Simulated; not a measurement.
# C₂H₁₂BNSi₂: one molecule under many settings

How do the results and run time of C₂H₁₂BNSi₂ respond when the settings are drawn wide?

Method: the settings change from run to run; program: unnamed code, Gaussian basis.

1 further run of the same task is left out (it didn't finish).

**1. The geometry**

The geometry comes from an earlier relaxation with PBE0-D4 in a triple-zeta def2 set; it is a stationary point, not always the lowest conformer.

SMILES `BN(CC)[SiH2][SiH3]`, 18 atoms, charge 0, spin multiplicity 1.

Atoms are counted from 1 here; the program's logs count them from 0.

Bond lengths: B1–N2 1.395 Å, B1–H7 1.200 Å, B1–H8 1.198 Å, N2–C3 1.466 Å, N2–Si5 1.756 Å, C3–C4 1.516 Å, C3–H9 1.097 Å, C3–H10 1.092 Å, C4–H11 1.092 Å, C4–H12 1.093 Å, C4–H13 1.092 Å, Si5–Si6 2.345 Å, Si5–H14 1.483 Å, Si5–H15 1.491 Å, Si6–H16 1.489 Å, Si6–H17 1.489 Å, Si6–H18 1.488 Å. Angles: N2–B1–H7 119.2°, N2–B1–H8 119.4°, H7–B1–H8 121.4°, B1–N2–C3 121.2°, B1–N2–Si5 122.0°, C3–N2–Si5 116.7°, N2–C3–C4 112.4°, N2–C3–H9 109.4°, N2–C3–H10 108.3°, C4–C3–H9 109.8°, C4–C3–H10 110.1°, H9–C3–H10 106.6°, C3–C4–H11 110.3°, C3–C4–H12 110.6°, C3–C4–H13 111.2°, H11–C4–H12 108.4°, H11–C4–H13 108.1°, H12–C4–H13 108.1° and more.

Coordinates:

```xyz
18
C2H12BNSi2
B    -1.34030   -0.98541   -1.31350
N    -0.39216   -0.45631   -0.43693
C     1.00135   -0.26472   -0.85074
C     1.87299   -1.45774   -0.51068
Si   -0.81345    0.06806    1.18492
Si   -0.91332    2.40873    1.29117
H    -1.01071   -1.26676   -2.43266
H    -2.46596   -1.14368   -0.93622
H     1.40250    0.63758   -0.37342
H     1.01796   -0.08257   -1.92781
H     1.51385   -2.34970   -1.02851
H     2.90726   -1.27706   -0.81306
H     1.86344   -1.66106    0.56249
H    -2.11613   -0.53267    1.56020
H     0.23320   -0.40636    2.13505
H     0.37024    3.00693    0.82974
H    -1.16091    2.85461    2.68982
H    -2.00745    2.91933    0.42193
```

**2. PBE0-DH/cc-pVDZ**

Contents of in.yaml:

```yaml
crystal:
  periodic: [false, false, false]
  atoms:
    - {symbol: B, position_ang: [-1.340298, -0.985406, -1.313502]}
    - {symbol: N, position_ang: [-0.392165, -0.456314, -0.436928]}
    - {symbol: C, position_ang: [1.001354, -0.264721, -0.850736]}
    - {symbol: C, position_ang: [1.872987, -1.457737, -0.510679]}
    - {symbol: Si, position_ang: [-0.813449, 0.068055, 1.184922]}
    - {symbol: Si, position_ang: [-0.913322, 2.408728, 1.291168]}
    - {symbol: H, position_ang: [-1.010712, -1.266760, -2.432661]}
    - {symbol: H, position_ang: [-2.465955, -1.143683, -0.936225]}
    - {symbol: H, position_ang: [1.402499, 0.637579, -0.373418]}
    - {symbol: H, position_ang: [1.017961, -0.082566, -1.927813]}
    - {symbol: H, position_ang: [1.513845, -2.349697, -1.028513]}
    - {symbol: H, position_ang: [2.907255, -1.277061, -0.813057]}
    - {symbol: H, position_ang: [1.863442, -1.661060, 0.562494]}
    - {symbol: H, position_ang: [-2.116134, -0.532668, 1.560204]}
    - {symbol: H, position_ang: [0.233204, -0.406360, 2.135050]}
    - {symbol: H, position_ang: [0.370243, 3.006931, 0.829744]}
    - {symbol: H, position_ang: [-1.160905, 2.854612, 2.689819]}
    - {symbol: H, position_ang: [-2.007453, 2.919330, 0.421930]}
basis:
  gaussian: {orbitals: cc-pVDZ}
hamiltonian: {xc: {name: PBE0-DH}}
output: {forces: true}
```

Started as:

```bash
dft run in.yaml --threads 4 --pin off --events-out ev --progress --plain --max-ram 11315MiB
```

The log of the run:

```text
Functional definition: PBE0-DH
  name "PBE0-DH"
  cite "Brémond & Adamo, J. Chem. Phys. 135, 024106 (2011) doi:10.1063/1.3604569"
  cite "Perdew, Burke & Ernzerhof, Phys. Rev. Lett. 77, 3865 (1996) doi:10.1103/PhysRevLett.77.3865"
  parameter a = 1/2
  parameter c = 1/8
  exchange = (1 - a)*pbe_x + a*exact_x
  correlation = (1 - c)*pbe_c + c*(mp2_os + mp2_ss)
1409 factors; integrals over basis functions are off by at most 1.2e-3 eV
mean field evaluation 1: about -20170.9072 eV, gradient 4.1e1 eV
mean field evaluation 2: about -20171.5505 eV, gradient 4.1e1 eV
mean field evaluation 4: about -20175.3780 eV, gradient 6.6e0 eV
mean field evaluation 8: about -20175.4793 eV, gradient 3.7e-1 eV
mean field evaluation 16: about -20175.4797 eV, gradient 6.7e-5 eV
mean field -20175.47969020 eV, -741.4352031837 hartree, gradient 3.3e-6 eV, S^2 0.000000; 0 other end points of the search recorded, 0 dependent functions left out
14 core orbitals not correlated: weight in the atoms' cores, before any rotation towards them, 1.000 or more for the frozen orbitals, at most 0.000 for the correlated occupied ones
reference -20175.47971562 eV, -741.4352041178 hartree; 18, 18 occupied and 120, 120 virtual orbitals, 1409 factors
second order -25.56544404 eV of doubles, -0.00000000 eV of singles
the calculation of the forces begins
Total energy: -20178.67539613 eV, -741.5526432102 hartree
Atom 0 at    -1.340298    -0.985406    -1.313502 Å, force    -0.010639    -0.013182    -0.038823 eV/Å
Atom 1 at    -0.392165    -0.456314    -0.436928 Å, force     0.296729    -0.099585    -0.426659 eV/Å
Atom 2 at     1.001354    -0.264721    -0.850736 Å, force    -0.052247    -0.178062     0.057804 eV/Å
Atom 3 at     1.872987    -1.457737    -0.510679 Å, force    -0.109774     0.149564    -0.045806 eV/Å
Atom 4 at    -0.813449     0.068055     1.184922 Å, force    -0.143477     0.193407     0.498919 eV/Å
Atom 5 at    -0.913322     2.408728     1.291168 Å, force    -0.003260    -0.024094     0.002832 eV/Å
Atom 6 at    -1.010712    -1.266760    -2.432661 Å, force     0.054283    -0.040424    -0.160453 eV/Å
Atom 7 at    -2.465955    -1.143683    -0.936225 Å, force    -0.168836    -0.023200     0.053760 eV/Å
Atom 8 at     1.402499     0.637579    -0.373418 Å, force     0.055106     0.128391     0.064284 eV/Å
Atom 9 at     1.017961    -0.082566    -1.927813 Å, force     0.000034     0.027598    -0.156683 eV/Å
Atom 10 at     1.513845    -2.349697    -1.028513 Å, force    -0.057530    -0.146781    -0.083738 eV/Å
Atom 11 at     2.907255    -1.277061    -0.813057 Å, force     0.167736     0.030335    -0.049594 eV/Å
Atom 12 at     1.863442    -1.661060     0.562494 Å, force     0.003923    -0.037911     0.174848 eV/Å
Atom 13 at    -2.116134    -0.532668     1.560204 Å, force    -0.106962    -0.042342     0.032522 eV/Å
Atom 14 at     0.233204    -0.406360     2.135050 Å, force     0.083431    -0.034318     0.069962 eV/Å
Atom 15 at     0.370243     3.006931     0.829744 Å, force     0.095921     0.042798    -0.033013 eV/Å
Atom 16 at    -1.160905     2.854612     2.689819 Å, force    -0.019968     0.031902     0.105165 eV/Å
Atom 17 at    -2.007453     2.919330     0.421930 Å, force    -0.084471     0.035902    -0.065328 eV/Å
Dipole moment:     0.299096     0.047025     0.090430 e Å
```

Wall time 8.5 s (4 threads of Arm Neoverse V2, shared host).

Largest force 0.554 eV/Å, dipole 1.52 D.

**3. wB97X-V/cc-pVTZ**

This run has atoms shaken by 0.03 Å, finite nuclei.

Contents of in.yaml:

```yaml
crystal:
  periodic: [false, false, false]
  atoms:
    - {symbol: B, position_ang: [-1.317303, -0.956568, -1.241374]}
    - {symbol: N, position_ang: [-0.363957, -0.447992, -0.437803]}
    - {symbol: C, position_ang: [0.990565, -0.279059, -0.890195]}
    - {symbol: C, position_ang: [1.864180, -1.444434, -0.525605]}
    - {symbol: Si, position_ang: [-0.830585, 0.029381, 1.173186]}
    - {symbol: Si, position_ang: [-0.845396, 2.402931, 1.294452]}
    - {symbol: H, position_ang: [-1.003945, -1.300732, -2.483012]}
    - {symbol: H, position_ang: [-2.452857, -1.182137, -0.957692]}
    - {symbol: H, position_ang: [1.393597, 0.613548, -0.379662]}
    - {symbol: H, position_ang: [1.017178, -0.080995, -1.953597]}
    - {symbol: H, position_ang: [1.551606, -2.325451, -1.042646]}
    - {symbol: H, position_ang: [2.885627, -1.224833, -0.804570]}
    - {symbol: H, position_ang: [1.834779, -1.637964, 0.525262]}
    - {symbol: H, position_ang: [-2.137892, -0.568877, 1.520559]}
    - {symbol: H, position_ang: [0.242789, -0.360437, 2.101004]}
    - {symbol: H, position_ang: [0.391015, 2.996715, 0.865075]}
    - {symbol: H, position_ang: [-1.164571, 2.879771, 2.699559]}
    - {symbol: H, position_ang: [-2.047319, 2.956324, 0.449204]}
basis:
  gaussian: {orbitals: cc-pVTZ, nuclear_model: gaussian}
hamiltonian: {xc: {name: wB97X-V}}
```

Launched as before.

The log of the run:

```text
Functional definition: wB97X-V
  name "wB97X-V"
  cite "Mardirossian & Head-Gordon, Phys. Chem. Chem. Phys. 16, 9904 (2014) doi:10.1039/C3CP54374A"
  cite "Becke, J. Chem. Phys. 107, 8554 (1997) doi:10.1063/1.475007"
  cite "Vydrov & Van Voorhis, J. Chem. Phys. 133, 244103 (2010) doi:10.1063/1.3521275"
  parameter omega = 0.3/bohr
  parameter cx = 0.167
  parameter cx1 = 0.603
  parameter cx2 = 1.194
  parameter css0 = 0.556
  parameter css1 = -0.257
  parameter cos0 = 1.219
  parameter cos1 = -1.850
  parameter b = 6.0
  parameter c = 0.01
  exchange = spin_sum(e_x_unif_sr(omega)*poly(b97_u_x, 1 - cx, cx1, cx2)) + cx*exact_x_sr(omega) + exact_x_lr(omega)
  correlation = spin_sum(e_c_pw_same_spin*poly(b97_u_same, css0, css1))
      + integral(e_c_pw_opposite_spin*poly(b97_u_opposite, cos0, cos1)) + vv10(b, c)
2003 factors; their error is unknown
500 factors; integrals over basis functions are off by at most 1.3e-5 eV
mean field evaluation 1: about -20185.3095 eV, gradient 4.8e1 eV
mean field evaluation 2: about -20186.3691 eV, gradient 4.4e1 eV
mean field evaluation 4: about -20190.3206 eV, gradient 2.3e0 eV
mean field evaluation 8: about -20190.3475 eV, gradient 9.9e-2 eV
mean field evaluation 16: about -20190.3562 eV, gradient 1.0e-4 eV
mean field -20190.35620233 eV, -741.9819049206 hartree, gradient 2.3e-5 eV, S^2 0.000000; 0 other end points of the search recorded, 0 dependent functions left out
reference -20190.35619954 eV, -741.9819048181 hartree; 32, 32 occupied and 324, 324 virtual orbitals, 2003 factors
Total energy: -20190.35619954 eV, -741.9819048181 hartree
```

It took 15 s on 4 threads of Arm Neoverse V2, shared host; peak memory 1.3 GiB.

**4. r2SCANh/def2-TZVPD**

Set apart from the defaults: D3(BJ) with three-body dispersion.

Contents of in.yaml:

```yaml
crystal:
  periodic: [false, false, false]
  atoms:
    - {symbol: B, position_ang: [-1.340298, -0.985406, -1.313502]}
    - {symbol: N, position_ang: [-0.392165, -0.456314, -0.436928]}
    - {symbol: C, position_ang: [1.001354, -0.264721, -0.850736]}
    - {symbol: C, position_ang: [1.872987, -1.457737, -0.510679]}
    - {symbol: Si, position_ang: [-0.813449, 0.068055, 1.184922]}
    - {symbol: Si, position_ang: [-0.913322, 2.408728, 1.291168]}
    - {symbol: H, position_ang: [-1.010712, -1.266760, -2.432661]}
    - {symbol: H, position_ang: [-2.465955, -1.143683, -0.936225]}
    - {symbol: H, position_ang: [1.402499, 0.637579, -0.373418]}
    - {symbol: H, position_ang: [1.017961, -0.082566, -1.927813]}
    - {symbol: H, position_ang: [1.513845, -2.349697, -1.028513]}
    - {symbol: H, position_ang: [2.907255, -1.277061, -0.813057]}
    - {symbol: H, position_ang: [1.863442, -1.661060, 0.562494]}
    - {symbol: H, position_ang: [-2.116134, -0.532668, 1.560204]}
    - {symbol: H, position_ang: [0.233204, -0.406360, 2.135050]}
    - {symbol: H, position_ang: [0.370243, 3.006931, 0.829744]}
    - {symbol: H, position_ang: [-1.160905, 2.854612, 2.689819]}
    - {symbol: H, position_ang: [-2.007453, 2.919330, 0.421930]}
basis:
  gaussian: {orbitals: def2-TZVPD}
hamiltonian: {xc: {name: r2SCANh}, dispersion: d3bjatm}
output: {forces: true}
```

The command is unchanged.

The log of the run:

```text
Functional definition: r2SCANh
  name "r2SCANh"
  cite "Bursch, Neugebauer, Ehlert & Grimme, J. Chem. Phys. 156, 134105 (2022) doi:10.1063/5.0086040"
  cite "Furness, Kaplan, Ning, Perdew & Sun, J. Phys. Chem. Lett. 11, 8208 (2020) doi:10.1021/acs.jpclett.0c02405"
  cite "Furness, Kaplan, Ning, Perdew & Sun, J. Phys. Chem. Lett. 11, 9248 (2020) doi:10.1021/acs.jpclett.0c03077"
  parent r2scan
  parameter a = 0.1
  parameter k0 = 0.174
  parameter k1 = 0.065
  parameter a1 = 4.9479
  exchange = (1 - a)*r2scan_x(k0 = k0, k1 = k1, a1 = a1) + a*exact_x
  correlation = r2scan_c
1854 factors; their error is unknown
mean field evaluation 1: about -20179.4408 eV, gradient 6.8e1 eV
mean field evaluation 2: about -20160.9238 eV, gradient 1.1e2 eV
mean field evaluation 4: about -20189.8228 eV, gradient 7.1e0 eV
mean field evaluation 8: about -20189.9350 eV, gradient 2.0e-1 eV
mean field evaluation 16: about -20189.8992 eV, gradient 6.8e-4 eV
mean field -20189.89916711 eV, -741.9651091863 hartree, gradient 5.2e-5 eV, S^2 0.000000; 0 other end points of the search recorded, 0 dependent functions left out
the calculation of the forces begins
reference -20189.89918755 eV, -741.9651099372 hartree; 32, 32 occupied and 310, 310 virtual orbitals, 1854 factors
Total energy: -20190.04560123 eV, -741.9704905408 hartree
Atom 0 at    -1.340298    -0.985406    -1.313502 Å, force    -0.065509    -0.043541    -0.068922 eV/Å
Atom 1 at    -0.392165    -0.456314    -0.436928 Å, force    -0.126631    -0.013109     0.087238 eV/Å
Atom 2 at     1.001354    -0.264721    -0.850736 Å, force     0.143300     0.111084    -0.087457 eV/Å
Atom 3 at     1.872987    -1.457737    -0.510679 Å, force     0.058099    -0.088849     0.028876 eV/Å
Atom 4 at    -0.813449     0.068055     1.184922 Å, force    -0.001697    -0.025250     0.028431 eV/Å
Atom 5 at    -0.913322     2.408728     1.291168 Å, force    -0.001605     0.041174     0.007810 eV/Å
Atom 6 at    -1.010712    -1.266760    -2.432661 Å, force    -0.006681     0.011625     0.045802 eV/Å
Atom 7 at    -2.465955    -1.143683    -0.936225 Å, force     0.050969     0.008660    -0.017120 eV/Å
Atom 8 at     1.402499     0.637579    -0.373418 Å, force    -0.016273    -0.037528    -0.009654 eV/Å
Atom 9 at     1.017961    -0.082566    -1.927813 Å, force    -0.002779    -0.012675     0.047596 eV/Å
Atom 10 at     1.513845    -2.349697    -1.028513 Å, force     0.010908     0.048823     0.023825 eV/Å
Atom 11 at     2.907255    -1.277061    -0.813057 Å, force    -0.056538    -0.007045     0.015027 eV/Å
Atom 12 at     1.863442    -1.661060     0.562494 Å, force    -0.002235     0.012320    -0.058849 eV/Å
Atom 13 at    -2.116134    -0.532668     1.560204 Å, force     0.052777     0.021700    -0.006602 eV/Å
Atom 14 at     0.233204    -0.406360     2.135050 Å, force    -0.034323     0.015994    -0.032884 eV/Å
Atom 15 at     0.370243     3.006931     0.829744 Å, force    -0.050625    -0.017684     0.018206 eV/Å
Atom 16 at    -1.160905     2.854612     2.689819 Å, force     0.008284    -0.011993    -0.053817 eV/Å
Atom 17 at    -2.007453     2.919330     0.421930 Å, force     0.040560    -0.013706     0.032496 eV/Å
Dipole moment:     0.300420     0.046032     0.076830 e Å
```

Wall time 16 s (4 threads of Arm Neoverse V2, shared host); peak memory 1.5 GiB.

Largest force 0.201 eV/Å, dipole 1.51 D.

**5. SPW92/def2-SVPD**

Options: relativity set to scalar.

in.yaml: that of step 4 with these lines changed.

```diff
@@ -22,4 +22,3 @@
 basis:
-  gaussian: {orbitals: def2-TZVPD}
-hamiltonian: {xc: {name: r2SCANh}, dispersion: d3bjatm}
-output: {forces: true}
+  gaussian: {orbitals: def2-SVPD}
+hamiltonian: {xc: {name: SPW92}, pseudopotentials: {relativity: scalar}}
```

Same command.

The log of the run:

```text
Functional definition: SPW92
  name "SPW92"
  cite "Dirac, Proc. Camb. Phil. Soc. 26, 376 (1930) doi:10.1017/S0305004100016108"
  cite "Slater, Phys. Rev. 81, 385 (1951) doi:10.1103/PhysRev.81.385"
  cite "Perdew & Wang, Phys. Rev. B 45, 13244 (1992) doi:10.1103/PhysRevB.45.13244"
  exchange = slater_x
  correlation = pw_c
1896 factors; their error is unknown
mean field evaluation 1: about -20097.5909 eV, gradient 7.1e1 eV
mean field evaluation 2: about -20058.9535 eV, gradient 1.4e2 eV
mean field evaluation 4: about -20109.9164 eV, gradient 1.3e1 eV
mean field evaluation 8: about -20110.2971 eV, gradient 2.4e-1 eV
mean field evaluation 16: about -20110.2298 eV, gradient 4.7e-4 eV
mean field -20110.22977166 eV, -739.0373129050 hartree, gradient 6.8e-5 eV, S^2 0.000000; 0 other end points of the search recorded, 0 dependent functions left out
reference -20110.22982694 eV, -739.0373149368 hartree; 32, 32 occupied and 192, 192 virtual orbitals, 1896 factors
Total energy: -20110.22982694 eV, -739.0373149368 hartree
Relativity: scalar
```

Wall time 1.8 s (4 threads of Arm Neoverse V2, shared host).

**6. RPBE/def2-SVPD**

This run has D4 dispersion, the search for lower states set to off.

in.yaml: that of step 5 with these lines changed.

```diff
@@ -23,2 +23,3 @@
   gaussian: {orbitals: def2-SVPD}
-hamiltonian: {xc: {name: SPW92}, pseudopotentials: {relativity: scalar}}
+hamiltonian: {xc: {name: RPBE}, dispersion: d4}
+scf: {lower_state_search: off}
```

The command is unchanged.

The log of the run:

```text
Functional definition: RPBE
  name "RPBE"
  cite "Hammer, Hansen & Nørskov, Phys. Rev. B 59, 7413 (1999) doi:10.1103/PhysRevB.59.7413"
  cite "Perdew, Burke & Ernzerhof, Phys. Rev. Lett. 77, 3865 (1996) doi:10.1103/PhysRevLett.77.3865"
  parameter kappa = 0.804
  parameter beta = 0.06672455060314922
  exchange = rpbe_x(kappa = kappa, mu = beta*pi^2/3)
  correlation = pbe_c(beta = beta)
these checks for a lower state are left out or cut short: stability, starts, cluster_reference, orbital_swaps, neighbouring_geometries, increment
1896 factors; their error is unknown
mean field evaluation 1: about -20172.4236 eV, gradient 6.5e1 eV
mean field evaluation 2: about -20141.4564 eV, gradient 1.3e2 eV
mean field evaluation 4: about -20182.8477 eV, gradient 1.1e1 eV
mean field evaluation 8: about -20183.1069 eV, gradient 2.0e-1 eV
mean field evaluation 16: about -20183.0376 eV, gradient 4.0e-4 eV
mean field -20183.03764363 eV, -741.7129528491 hartree, gradient 1.9e-6 eV, S^2 0.000000; 0 other end points of the search recorded, 0 dependent functions left out
reference -20183.03770310 eV, -741.7129550345 hartree; 32, 32 occupied and 192, 192 virtual orbitals, 1896 factors
Total energy: -20184.53628382 eV, -741.7680268604 hartree
Checks for a lower state left out: stability, starts, cluster_reference, orbital_swaps, neighbouring_geometries, increment
```

Run time: 1.8 s. Hardware: 4 threads of Arm Neoverse V2, shared host.

**7. PBEsol/def2-mTZVP**

Set apart from the defaults: unrestricted orbitals, atoms shaken by 0.08 Å, density fitting with cc-pVTZ-jkfit, D3(BJ) with three-body dispersion.

Contents of in.yaml:

```yaml
crystal:
  periodic: [false, false, false]
  atoms:
    - {symbol: B, position_ang: [-1.349364, -0.985656, -1.338073]}
    - {symbol: N, position_ang: [-0.391531, -0.474998, -0.431905]}
    - {symbol: C, position_ang: [1.085997, -0.338316, -0.911198]}
    - {symbol: C, position_ang: [1.858049, -1.451556, -0.429807]}
    - {symbol: Si, position_ang: [-0.926090, 0.099912, 1.285419]}
    - {symbol: Si, position_ang: [-1.031666, 2.500373, 1.301899]}
    - {symbol: H, position_ang: [-1.100313, -1.186404, -2.474178]}
    - {symbol: H, position_ang: [-2.455239, -1.081567, -1.043645]}
    - {symbol: H, position_ang: [1.305373, 0.581731, -0.482916]}
    - {symbol: H, position_ang: [1.032302, -0.010607, -1.957098]}
    - {symbol: H, position_ang: [1.515757, -2.254886, -0.903140]}
    - {symbol: H, position_ang: [3.010431, -1.267389, -0.828899]}
    - {symbol: H, position_ang: [1.773549, -1.790542, 0.556111]}
    - {symbol: H, position_ang: [-2.027986, -0.527155, 1.481759]}
    - {symbol: H, position_ang: [0.265571, -0.408711, 2.169847]}
    - {symbol: H, position_ang: [0.351233, 2.989334, 0.743010]}
    - {symbol: H, position_ang: [-1.278810, 2.868603, 2.567008]}
    - {symbol: H, position_ang: [-2.039822, 3.054107, 0.352243]}
basis:
  gaussian: {orbitals: def2-mTZVP, fitting: {mean_field: cc-pVTZ-jkfit}}
magnetization: {spin_polarized: true, initial_magnetization: 0}
hamiltonian: {xc: {name: PBEsol}, dispersion: d3bjatm}
output: {forces: true}
```

Same command.

The log of the run:

```text
Functional definition: PBEsol
  name "PBEsol"
  cite "Perdew et al., Phys. Rev. Lett. 100, 136406 (2008) doi:10.1103/PhysRevLett.100.136406"
  cite "Perdew, Burke & Ernzerhof, Phys. Rev. Lett. 77, 3865 (1996) doi:10.1103/PhysRevLett.77.3865"
  parent pbesol
  exchange = pbesol_x
  correlation = pbesol_c
918 factors; integrals over basis functions are off by at most 2.3e-1 eV
mean field evaluation 1: about -20111.5466 eV, gradient 5.8e1 eV
mean field evaluation 2: about -20046.1933 eV, gradient 1.2e2 eV
mean field evaluation 4: about -20126.5363 eV, gradient 1.6e1 eV
mean field evaluation 8: about -20127.5467 eV, gradient 2.2e-1 eV
mean field evaluation 16: about -20127.5470 eV, gradient 6.2e-5 eV
mean field -20127.54695086 eV, -739.6737075027 hartree, gradient 6.2e-5 eV, S^2 0.000000; 0 other end points of the search recorded, 0 dependent functions left out
the calculation of the forces begins
reference -20127.54701125 eV, -739.6737097222 hartree; 32, 32 occupied and 124, 124 virtual orbitals, 918 factors
Total energy: -20127.74511999 eV, -739.6809900842 hartree
Atom 0 at    -1.349364    -0.985656    -1.338073 Å, force     1.251233     0.884347     0.503613 eV/Å
Atom 1 at    -0.391531    -0.474998    -0.431905 Å, force    -0.072045    -0.153169    -0.102419 eV/Å
Atom 2 at     1.085997    -0.338316    -0.911198 Å, force    -4.094821     1.312743     0.951342 eV/Å
Atom 3 at     1.858049    -1.451556    -0.429807 Å, force     4.958106     2.332982    -1.635280 eV/Å
Atom 4 at    -0.926090     0.099912     1.285419 Å, force     6.647456     2.292736    -2.697105 eV/Å
Atom 5 at    -1.031666     2.500373     1.301899 Å, force     1.664580    -1.582590    -3.930820 eV/Å
Atom 6 at    -1.100313    -1.186404    -2.474178 Å, force     0.542084    -0.290420    -0.624459 eV/Å
Atom 7 at    -2.455239    -1.081567    -1.043645 Å, force    -1.496634    -0.192285     0.707272 eV/Å
Atom 8 at     1.305373     0.581731    -0.482916 Å, force     1.307446     2.130256     1.399400 eV/Å
Atom 9 at     1.032302    -0.010607    -1.957098 Å, force     0.244171    -1.114421    -0.530225 eV/Å
Atom 10 at     1.515757    -2.254886    -0.903140 Å, force    -1.238085    -4.012344    -2.763629 eV/Å
Atom 11 at     3.010431    -1.267389    -0.828899 Å, force    -2.340567    -0.717493     1.333349 eV/Å
Atom 12 at     1.773549    -1.790542     0.556111 Å, force     0.158710     0.484162     2.335927 eV/Å
Atom 13 at    -2.027986    -0.527155     1.481759 Å, force    -5.089366    -2.836939     1.142993 eV/Å
Atom 14 at     0.265571    -0.408711     2.169847 Å, force    -0.844440     0.405224    -0.211750 eV/Å
Atom 15 at     0.351233     2.989334     0.743010 Å, force    -0.783470    -0.234198     0.549657 eV/Å
Atom 16 at    -1.278810     2.868603     2.567008 Å, force    -0.597306     1.330873     3.578227 eV/Å
Atom 17 at    -2.039822     3.054107     0.352243 Å, force    -0.217052    -0.039463    -0.006093 eV/Å
Dipole moment:     0.193026     0.175091     0.319577 e Å
```

Wall time 3.2 s (4 threads of Arm Neoverse V2, shared host).

Largest force 7.531 eV/Å, dipole 1.98 D, ⟨S²⟩ 0.000.

[end of part 1 of 2]
